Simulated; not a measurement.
**ZrS3: how settings move the results**

Aim, for ZrS3: test the plane-wave cutoff.

Computed with an electronic-structure code (DFT PBE, scalar-relativistic, plane waves, PAW, unless a step's input says otherwise).

## 1. Starting point

Symmetry: P2_1/m, No. 11, monoclinic system. The conventional cell has a = 5.178 Å, b = 3.652 Å, c = 9.198 Å, α = 90.00°, β = 97.42°, γ = 90.00°. Zr (site symmetry m) has 8 S at 2.61 to 2.74 Å as nearest neighbours. S (site symmetry m) is surrounded by 1 S at 2.06 Å and 2 Zr at 2.62 Å. Around S (site symmetry m) lie 4 Zr at 2.61 to 2.74 Å.

Structure file:

```xyz
8
Lattice="5.1785 0.0000 0.0000 0.0000 3.6516 0.0000 -1.1882 0.0000 9.1208" Properties=species:S:1:pos:R:3 pbc="T T T"
Zr    0.7002    2.7387    5.9448
Zr    3.2901    0.9129    3.1760
S     4.3184    2.7387    1.6044
S    -0.3281    0.9129    7.5164
S     0.7004    0.9129    4.0789
S     3.2899    2.7387    5.0419
S     1.7315    0.9129    7.5138
S     2.2588    2.7387    1.6070
```

Source of the structure: the Materials Project (structure only). It is taken as it stands there.

## 2. The base run, which the others are set against

The input, input.yaml:

```yaml
crystal:
  lattice:
    - [5.1784842734, 0.0, 0.0]
    - [0.0, 3.65162466, 0.0]
    - [-1.1882176588, 0.0, 9.120816197]
  atoms:
    - { symbol: Zr, position: [0.28475845, 0.75, 0.65178673] }
    - { symbol: Zr, position: [0.71524155, 0.25, 0.34821327] }
    - { symbol: S, position: [0.87426438, 0.75, 0.17590559] }
    - { symbol: S, position: [0.12573562, 0.25, 0.82409441] }
    - { symbol: S, position: [0.23786358, 0.25, 0.44720625] }
    - { symbol: S, position: [0.76213642, 0.75, 0.55279375] }
    - { symbol: S, position: [0.52338434, 0.25, 0.82381262] }
    - { symbol: S, position: [0.47661566, 0.75, 0.17618738] }
basis:
  ecutwfc: 420
kpoints:
  mp_grid: { grid: [6, 8, 4] }
hamiltonian:
  xc: pbe
scf:
  occupations: { method: gaussian, width: 0.02 }
output:
  forces: true
  stress: true
  eigenvalues: true
  populations: true
```

It was run beforehand and gave: -1723.7337 eV/atom at zero smearing, pressure 0.97 GPa, largest force 0.367 eV/Å, gap on the mesh 1.15 eV, in 7 SCF cycles and 17 s.

## 3. Plane-wave cutoff: 150 eV

Edit input.yaml of step 2 so:

```diff
@@ -15,3 +15,3 @@
 basis:
-  ecutwfc: 420
+  ecutwfc: 150
 kpoints:
@@ -26,2 +26 @@
   eigenvalues: true
-  populations: true
```

Launch:

```sh
dft run input.yaml --threads 2 --pin off --max-ram 5120MiB --backend cpu --events-out ev --progress --plain --runs-dir out
```

Log, cut to the lines that bear on the results:

```text
Warning: basis.ecutwfc = 150 eV is below the records' recommended 420 eV, and the density's cutoff is lower with it unless basis.ecutrho_ratio is high enough to keep the records' density cutoff: compare with a run at a higher cutoff
Warning: RAYON_NUM_THREADS=2 ignored (pool sized by the plan → 2); use --threads N
[...]
Pseudopotentials: kind: paw
Pseudopotential: Zr, paw, valence charge 12, recommended cutoff 420 eV (normal), Zr.paw
Pseudopotential: S, paw, valence charge 6, recommended cutoff 420 eV (normal), S.paw
Functional definition: PBE
[...]
Crystal: 8 atoms, lattice volume = 172.474 Å³
Basis set: ecut = 150 eV, 719 PW (Γ), exchange–correlation on 48×30×80 points (8 copies of the dense FFT grid, shifted against one another)
Bands: 38, of which v1, the nominal top of the filled ones, is band 30 counted from 1 (29 counted from 0)
[...]
SCF converged after 8 iterations
Free energy (F): -13769.190487 eV
[...]
E sigma→0 (E₀):  -13769.190487 eV
Fermi energy:    7.640182 eV
[...]
--- Forces (eV/Å), atoms counted from 1 ---
  atom   1  Zr    -0.01014462     0.00000000     0.02520566
  atom   2  Zr     0.01014462     0.00000000    -0.02520566
  atom   3  S      0.72029119     0.00000000     0.27190485
  atom   4  S     -0.72029119     0.00000000    -0.27190485
  atom   5  S     -0.00220112     0.00000000     0.12349579
  atom   6  S      0.00220112     0.00000000    -0.12349579
  atom   7  S      0.72448515     0.00000000    -0.27133779
  atom   8  S     -0.72448515     0.00000000     0.27133779
[...]
--- Stress (GPa, compression-positive) ---
        1.591566      -0.000000       0.043611
       -0.000000      -2.532341       0.000000
        0.043612       0.000000      -2.167785
  P = ⅓ Tr σ = -1.0362 GPa (-10.362 kbar)
--- Band table (eV; the first three rows and the last of 70) ---
[...]
```

Run time: 3.4 s. Hardware: 2 threads of Intel Xeon at 2.70GHz, shared host; peak memory 0.41 GiB.

Read-out: -1721.1488 eV/atom at zero smearing, pressure -1.04 GPa, largest force 0.774 eV/Å and a gap of 1.07 eV on the mesh. The log warns that the cutoff lies under the recommended one.

## 4. Plane-wave cutoff set to 200 eV

Edit input.yaml of step 3 so:

```diff
@@ -15,3 +15,3 @@
 basis:
-  ecutwfc: 150
+  ecutwfc: 200
 kpoints:
```

Launch:

```sh
dft run input.yaml --threads 2 --pin off --max-ram 5120MiB --backend cpu --events-out ev --progress --plain --runs-dir out
```

Log, cut to the lines that bear on the results:

```text
Warning: basis.ecutwfc = 200 eV is below the records' recommended 420 eV, and the density's cutoff is lower with it unless basis.ecutrho_ratio is high enough to keep the records' density cutoff: compare with a run at a higher cutoff
Warning: RAYON_NUM_THREADS=2 ignored (pool sized by the plan → 2); use --threads N
[...]
[... 4 set-up lines as earlier in the session ...]
[...]
  atom   2  Zr     0.00450961     0.00000000     0.08928179
  atom   3  S      0.48853170     0.00000000    -0.09464529
  atom   4  S     -0.48853170     0.00000000     0.09464529
  atom   5  S      0.00065725     0.00000000    -0.09823521
  atom   6  S     -0.00065725     0.00000000     0.09823521
  atom   7  S      0.48676962     0.00000000     0.07380299
  atom   8  S     -0.48676962     0.00000000    -0.07380299
[...]
--- Stress (GPa, compression-positive) ---
        3.103635      -0.000000       0.040477
       -0.000000       1.446747       0.000000
        0.040478       0.000000       1.939515
  P = ⅓ Tr σ = 2.1633 GPa (21.633 kbar)
--- Band table (eV; the first three rows and the last of 70) ---
[...]
```

Run time: 5.7 s. Hardware: 2 threads of Intel Xeon at 2.70GHz, shared host; peak memory 0.44 GiB.

Read-out: -1723.1586 eV/atom at zero smearing, pressure 2.16 GPa, largest force 0.498 eV/Å and a gap of 1.16 eV on the mesh. The log warns that the cutoff lies under the recommended one.

## 5. Plane-wave cutoff set to 250 eV

Edit input.yaml of step 4 so:

```diff
@@ -15,3 +15,3 @@
 basis:
-  ecutwfc: 200
+  ecutwfc: 250
 kpoints:
```

Launch:

```sh
dft run input.yaml --threads 2 --pin off --max-ram 5120MiB --backend cpu --events-out ev --progress --plain --runs-dir out
```

Log:

```text
Warning: basis.ecutwfc = 250 eV is below the records' recommended 420 eV, and the density's cutoff is lower with it unless basis.ecutrho_ratio is high enough to keep the records' density cutoff: compare with a run at a higher cutoff
Warning: RAYON_NUM_THREADS=2 ignored (pool sized by the plan → 2); use --threads N
Engine: dft, x86_64-unknown-linux-gnu
[... 4 set-up lines as earlier in the session ...]
  parameter kappa = 0.804
  parameter beta = 0.06672455060314922
  exchange = pbe_x(kappa = kappa, mu = beta*pi^2/3)
  correlation = pbe_c(beta = beta)
Crystal: 8 atoms, lattice volume = 172.474 Å³
Basis set: ecut = 250 eV, 1547 PW (Γ), exchange–correlation on 54×40×96 points (8 copies of the dense FFT grid, shifted against one another)
Bands: 38, of which v1, the nominal top of the filled ones, is band 30 counted from 1 (29 counted from 0)
Symmetry: 4 space group operations
Space group: P21/m (ITA 11), of the structure as read, at distance tolerance 5.6e-5 Å
k-points: 70 of 192
Non-local potential: Zr, projectors of the file, l = 0: 3, l = 1: 2, l = 2: 2, l = 3: 2
Non-local potential: S, projectors of the file, l = 0: 2, l = 1: 2, l = 2: 2
PAW form: soft (Blöchl's): semilocal exchange-correlation on the pseudo side does not see the compensation charge
PAW one-centre angular grid: Zr, 590 points (default); XC on 64 Gauss nodes
PAW one-centre angular grid: S, 110 points (default); XC on 64 Gauss nodes
Initial density: superposition of atomic densities (neutral atoms: chi_scale 0, normalization atom), corrected by the library's trained network
Initial wavefunctions: pseudopotential atomic-orbital guess
Functional: x = pbe(κ = 0.804, μ = 0.2195149727645171), c = pbe(β = 0.06672455060314922)
SCF iter   1: F=—  HF=-13789.065774 eV  |F-HF|=—  |Δ(HF+E_count)|=         —  Δρ=6.70e-3  dr2=8.90e-2  ethr=1.77e-3  ⟨swp⟩=6.2  Hψ=11391  notcnv=0
preconditioner: auto → Resta (q_TF=auto, 2.288 Å⁻¹)  ε∞=6.0  [insulator: Δε(μ)=1.151 eV  Ē_g=8.415 eV  σ=0.020 eV  W_gap=1.00  n_scr=40 (ndim 8)  ℏωp=18.8 eV  f_vac=0.022  D(μ)=0.00/eV (n_scr^D=0)  ε∞_Penn≈6.0]
SCF iter   2: F=—  HF=-13789.059001 eV  |F-HF|=—  |Δ(HF+E_count)|=   6.77e-3  Δρ=3.36e-3  dr2=1.25e-2  ethr=1.48e-4  ⟨swp⟩=2.0  Hψ=3590  notcnv=0  defer=178
SCF iter   3: F=—  HF=-13789.061771 eV  |F-HF|=—  |Δ(HF+E_count)|=   2.77e-3  Δρ=9.20e-4  dr2=1.62e-3  ethr=2.09e-5  ⟨swp⟩=3.0  Hψ=4949  notcnv=0  defer=108
automatic band count: iteration 3 solves 37 bands in place of 38: the levels show a gap, and the empty bands left out lie too high to hold charge; the band table lists the bands solved (type scf.n_extra_bands for more)
SCF iter   4: F=—  HF=-13789.062118 eV  |F-HF|=—  |Δ(HF+E_count)|=   3.46e-4  Δρ=2.30e-4  dr2=1.53e-4  ethr=2.70e-6  ⟨swp⟩=2.0  Hψ=3423  notcnv=0  defer=108
SCF iter   5: F=—  HF=-13789.062147 eV  |F-HF|=—  |Δ(HF+E_count)|=   2.92e-5  Δρ=8.75e-5  dr2=1.66e-5  ethr=2.56e-7  ⟨swp⟩=2.0  Hψ=3590  notcnv=0  defer=108
SCF iter   6: F=—  HF=-13789.063070 eV  |F-HF|=—  |Δ(HF+E_count)|=   9.23e-4  Δρ=2.58e-5  dr2=1.33e-6  ethr=2.77e-8  ⟨swp⟩=2.0  Hψ=4022  notcnv=0  defer=108
SCF iter   7: F=—  HF=-13789.063071 eV  |F-HF|=—  |Δ(HF+E_count)|=   1.51e-6  Δρ=7.64e-6  dr2=1.52e-7  ethr=2.22e-9  ⟨swp⟩=2.0  Hψ=3996  notcnv=0  defer=108
SCF iter   8: F=-13789.063071 eV  HF=-13789.063071 eV  |F-HF|=5.77e-9  |Δ(HF+E_count)|=   9.51e-8  Δρ=2.73e-6  dr2=2.53e-8  ethr=1.67e-10  ⟨swp⟩=8.8  Hψ=9843  notcnv=0
SCF 1 converged in 8 iterations: F = -13789.063071 eV  dr2 = 2.53e-8
SCF converged after 8 iterations
Free energy (F): -13789.063071 eV
Harris-Foulkes:  -13789.063071 eV  (|F-HF|=5.77e-9)
Internal energy: -13789.063071 eV  (E = F + TS)
E sigma→0 (E₀):  -13789.063071 eV
Fermi energy:    7.539273 eV
--- Per-component energies (eV) ---
  E_band       = -325.070494
  E_kinetic    = 1305.857888
  E_local      = -3157.915529  (includes V_loc(G=0)·N_el)
  E_nonlocal   = 329.046742
  E_hartree    = 1147.849389
  E_xc         = -907.761408
  E_vxc        = -908.858937  (∫ρ·V_xc dr)
  E_paw        = -9508.619507  (= ΣΔE_a)
  E_vpaw       = -188.896335  (= ΣTr[D̂ρ^β])
  E_aug_tail   = 0.000373  (compensation charges beyond the density's cutoff)
  E_ewald      = -2997.521021
  E_smearing   = -0.000000  (= −TS)
  E_closure    = 0.000000  (closes the sum)
  Σ components = -13789.063071   (vs F -13789.063071, Δ=0.00e0)
--- Forces (eV/Å), atoms counted from 1 ---
  atom   1  Zr    -0.00288461     0.00000000    -0.07809642
  atom   2  Zr     0.00288461     0.00000000     0.07809642
  atom   3  S      0.40226786     0.00000000    -0.02947866
  atom   4  S     -0.40226786     0.00000000     0.02947866
  atom   5  S      0.00030094     0.00000000    -0.11261133
  atom   6  S     -0.00030094     0.00000000     0.11261133
  atom   7  S      0.39959046     0.00000000     0.01650716
  atom   8  S     -0.39959046     0.00000000    -0.01650716
  max |Σ_I F_I| component: 0.00e0 eV/Å
--- Stress (GPa, compression-positive) ---
        1.970053       0.000000       0.036106
        0.000000       0.998509       0.000000
        0.036106       0.000000       1.302153
  P = ⅓ Tr σ = 1.4236 GPa (14.236 kbar)
--- Band table (eV; the first three rows and the last of 70) ---
  k-point 0: bands = ["-41.7231", "-41.7189", "-19.8600", "-19.8203", "-19.7103", "-19.7034", "-19.6322", "-19.6076", "-7.9634", "-7.7365", "-5.3070", "-4.2105", "-2.9713", "-2.9509", "1.4096", "1.6893", "2.5069", "2.7464", "2.8136", "3.4764", "3.6213", "4.7140", "5.0869", "6.0047", "6.5229", "6.5358", "6.5829", "6.6508", "6.8537", "6.9545", "8.1984", "8.5755", "10.3461", "10.4288", "10.7322", "10.9916", "11.1065"]
  k-point 1: bands = ["-41.7234", "-41.7190", "-19.8594", "-19.8214", "-19.7107", "-19.7032", "-19.6340", "-19.6082", "-7.9360", "-7.7698", "-5.2988", "-4.2112", "-2.9759", "-2.9478", "1.4608", "1.6981", "2.0960", "2.8094", "3.1696", "3.4880", "3.6035", "4.7801", "5.1083", "5.8415", "6.4487", "6.5282", "6.6444", "6.6732", "6.8295", "6.9389", "8.1477", "8.6350", "10.3362", "10.4370", "10.6821", "10.9973", "11.0912"]
  k-point 2: bands = ["-41.7238", "-41.7204", "-19.8620", "-19.8206", "-19.7135", "-19.7041", "-19.6356", "-19.6088", "-7.8908", "-7.8232", "-5.2938", "-4.2130", "-2.9808", "-2.9489", "1.5686", "1.6972", "1.8257", "2.8087", "3.4002", "3.5037", "3.5793", "4.9013", "5.1270", "5.6085", "6.4316", "6.5340", "6.6358", "6.6969", "6.8041", "6.9292", "8.1129", "8.6812", "10.3235", "10.4447", "10.6481", "10.9863", "11.0670"]
  k-point 69: bands = ["-41.7100", "-41.7100", "-19.9201", "-19.9201", "-19.7918", "-19.7918", "-19.6047", "-19.6047", "-7.4258", "-7.4258", "-4.4006", "-4.4006", "-3.4851", "-3.4851", "2.0541", "2.0541", "3.3139", "3.3139", "3.7545", "3.7545", "3.9167", "3.9167", "4.1281", "4.1281", "5.1707", "5.1707", "5.5301", "5.5301", "6.0321", "6.0321", "8.9856", "8.9856", "10.2733", "10.2733", "10.4445", "10.4445", "11.1411"]
```

It took 7.6 s on 2 threads of Intel Xeon at 2.70GHz, shared host; peak memory 0.49 GiB.

This run gives -1723.6329 eV/atom at zero smearing, pressure 1.42 GPa, largest force 0.403 eV/Å and a gap of 1.15 eV on the mesh. The log warns that the cutoff lies under the recommended one.

## 6. Plane-wave cutoff: 300 eV

Edit input.yaml of step 5 so:

```diff
@@ -15,3 +15,3 @@
 basis:
-  ecutwfc: 250
+  ecutwfc: 300
 kpoints:
```

Launch:

```sh
dft run input.yaml --threads 2 --pin off --max-ram 5120MiB --backend cpu --events-out ev --progress --plain --runs-dir out
```

Log:

```text
Warning: basis.ecutwfc = 300 eV is below the records' recommended 420 eV, and the density's cutoff is lower with it unless basis.ecutrho_ratio is high enough to keep the records' density cutoff: compare with a run at a higher cutoff
Warning: RAYON_NUM_THREADS=2 ignored (pool sized by the plan → 2); use --threads N
[... 9 set-up lines as earlier in the session ...]
Crystal: 8 atoms, lattice volume = 172.474 Å³
Basis set: ecut = 300 eV, 2013 PW (Γ), exchange–correlation on 60×48×108 points (8 copies of the dense FFT grid, shifted against one another)
Bands: 38, of which v1, the nominal top of the filled ones, is band 30 counted from 1 (29 counted from 0)
[... 2 set-up lines as earlier in the session ...]
k-points: 70 of 192
[... 8 set-up lines as earlier in the session ...]
SCF iter   1: F=—  HF=-13789.756779 eV  |F-HF|=—  |Δ(HF+E_count)|=         —  Δρ=4.75e-3  dr2=8.85e-2  ethr=1.77e-3  ⟨swp⟩=6.3  Hψ=11442  notcnv=0
preconditioner: auto → Resta (q_TF=auto, 2.288 Å⁻¹)  ε∞=6.0  [insulator: Δε(μ)=1.149 eV  Ē_g=8.408 eV  σ=0.020 eV  W_gap=1.00  n_scr=40 (ndim 8)  ℏωp=18.8 eV  f_vac=0.022  D(μ)=0.00/eV (n_scr^D=0)  ε∞_Penn≈6.0]
SCF iter   2: F=—  HF=-13789.747453 eV  |F-HF|=—  |Δ(HF+E_count)|=   9.33e-3  Δρ=2.33e-3  dr2=1.02e-2  ethr=1.47e-4  ⟨swp⟩=2.0  Hψ=3585  notcnv=0  defer=179
SCF iter   3: F=—  HF=-13789.749087 eV  |F-HF|=—  |Δ(HF+E_count)|=   1.63e-3  Δρ=9.09e-4  dr2=1.71e-3  ethr=1.70e-5  ⟨swp⟩=2.5  Hψ=4184  notcnv=0  defer=109
automatic band count: iteration 3 solves 37 bands in place of 38: the levels show a gap, and the empty bands left out lie too high to hold charge; the band table lists the bands solved (type scf.n_extra_bands for more)
SCF iter   4: F=—  HF=-13789.749524 eV  |F-HF|=—  |Δ(HF+E_count)|=   4.37e-4  Δρ=2.02e-4  dr2=1.24e-4  ethr=2.86e-6  ⟨swp⟩=2.0  Hψ=3569  notcnv=0  defer=109
SCF iter   5: F=—  HF=-13789.749557 eV  |F-HF|=—  |Δ(HF+E_count)|=   3.29e-5  Δρ=7.95e-5  dr2=1.26e-5  ethr=2.06e-7  ⟨swp⟩=2.0  Hψ=3595  notcnv=0  defer=109
SCF iter   6: F=—  HF=-13789.749663 eV  |F-HF|=—  |Δ(HF+E_count)|=   1.06e-4  Δρ=1.97e-5  dr2=9.11e-7  ethr=2.10e-8  ⟨swp⟩=2.0  Hψ=4021  notcnv=0  defer=109
SCF iter   7: F=-13789.749664 eV  HF=-13789.749664 eV  |F-HF|=7.23e-8  |Δ(HF+E_count)|=   1.20e-6  Δρ=5.01e-6  dr2=6.95e-8  ethr=1.67e-10  ⟨swp⟩=9.9  Hψ=11942  notcnv=0
SCF 1 converged in 7 iterations: F = -13789.749664 eV  dr2 = 6.95e-8
SCF converged after 7 iterations
Free energy (F): -13789.749664 eV
Harris-Foulkes:  -13789.749664 eV  (|F-HF|=7.23e-8)
Internal energy: -13789.749664 eV  (E = F + TS)
E sigma→0 (E₀):  -13789.749664 eV
Fermi energy:    7.539131 eV
--- Per-component energies (eV) ---
  E_band       = -324.530878
  E_kinetic    = 1308.181881
  E_local      = -3160.799925  (includes V_loc(G=0)·N_el)
  E_nonlocal   = 328.220771
  E_hartree    = 1149.114768
  E_xc         = -908.325802
  E_vxc        = -909.511653  (∫ρ·V_xc dr)
  E_paw        = -9508.620484  (= ΣΔE_a)
  E_vpaw       = -188.845176  (= ΣTr[D̂ρ^β])
  E_aug_tail   = 0.000147  (compensation charges beyond the density's cutoff)
  E_ewald      = -2997.521021
  E_smearing   = -0.000000  (= −TS)
  E_closure    = 0.000000  (closes the sum)
  Σ components = -13789.749664   (vs F -13789.749664, Δ=0.00e0)
--- Forces (eV/Å), atoms counted from 1 ---
  atom   1  Zr    -0.00261049     0.00000000    -0.05285412
  atom   2  Zr     0.00261049     0.00000000     0.05285412
  atom   3  S      0.37672199     0.00000000     0.00842813
  atom   4  S     -0.37672199     0.00000000    -0.00842813
  atom   5  S      0.00029187     0.00000000    -0.07407093
  atom   6  S     -0.00029187     0.00000000     0.07407093
  atom   7  S      0.37478626     0.00000000    -0.02080434
  atom   8  S     -0.37478626     0.00000000     0.02080434
  max |Σ_I F_I| component: 1.39e-17 eV/Å
--- Stress (GPa, compression-positive) ---
        1.738627       0.000000       0.032453
        0.000000       0.459398       0.000000
        0.032454       0.000000       0.913424
  P = ⅓ Tr σ = 1.0371 GPa (10.371 kbar)
--- Band table (eV; the first three rows and the last of 70) ---
  k-point 0: bands = ["-41.6562", "-41.6535", "-19.8188", "-19.7780", "-19.6670", "-19.6565", "-19.5942", "-19.5666", "-7.9710", "-7.7442", "-5.3215", "-4.2257", "-2.9898", "-2.9669", "1.4086", "1.6871", "2.5057", "2.7443", "2.8113", "3.4786", "3.6232", "4.7134", "5.0832", "6.0018", "6.5248", "6.5322", "6.5819", "6.6519", "6.8501", "6.9545", "8.1969", "8.5790", "10.3434", "10.4289", "10.7301", "10.9898", "11.1036"]
  k-point 1: bands = ["-41.6563", "-41.6536", "-19.8189", "-19.7782", "-19.6670", "-19.6566", "-19.5942", "-19.5665", "-7.9436", "-7.7764", "-5.3138", "-4.2262", "-2.9917", "-2.9659", "1.4596", "1.6962", "2.0948", "2.8076", "3.1686", "3.4902", "3.6053", "4.7790", "5.1037", "5.8372", "6.4450", "6.5298", "6.6459", "6.6721", "6.8256", "6.9394", "8.1472", "8.6384", "10.3339", "10.4386", "10.6804", "10.9961", "11.0916"]
  k-point 2: bands = ["-41.6564", "-41.6536", "-19.8188", "-19.7783", "-19.6669", "-19.6566", "-19.5942", "-19.5665", "-7.8964", "-7.8283", "-5.3059", "-4.2262", "-2.9934", "-2.9645", "1.5670", "1.6953", "1.8261", "2.8077", "3.4006", "3.5069", "3.5826", "4.9014", "5.1248", "5.6057", "6.4290", "6.5362", "6.6380", "6.6960", "6.8017", "6.9297", "8.1146", "8.6817", "10.3232", "10.4483", "10.6487", "10.9873", "11.0685"]
  k-point 69: bands = ["-41.6440", "-41.6440", "-19.8790", "-19.8790", "-19.7488", "-19.7488", "-19.5647", "-19.5647", "-7.4328", "-7.4328", "-4.4175", "-4.4175", "-3.5025", "-3.5025", "2.0545", "2.0545", "3.3099", "3.3099", "3.7517", "3.7517", "3.9133", "3.9133", "4.1251", "4.1251", "5.1703", "5.1703", "5.5294", "5.5294", "6.0317", "6.0317", "8.9750", "8.9750", "10.2696", "10.2696", "10.4464", "10.4464", "11.1380"]
```

It took 8.3 s on 2 threads of Intel Xeon at 2.70GHz, shared host; peak memory 0.54 GiB.

Result: -1723.7187 eV/atom at zero smearing, pressure 1.04 GPa, largest force 0.377 eV/Å and a gap of 1.15 eV on the mesh. The log warns that the cutoff lies under the recommended one.

(Part 1 of 3 ends here.)
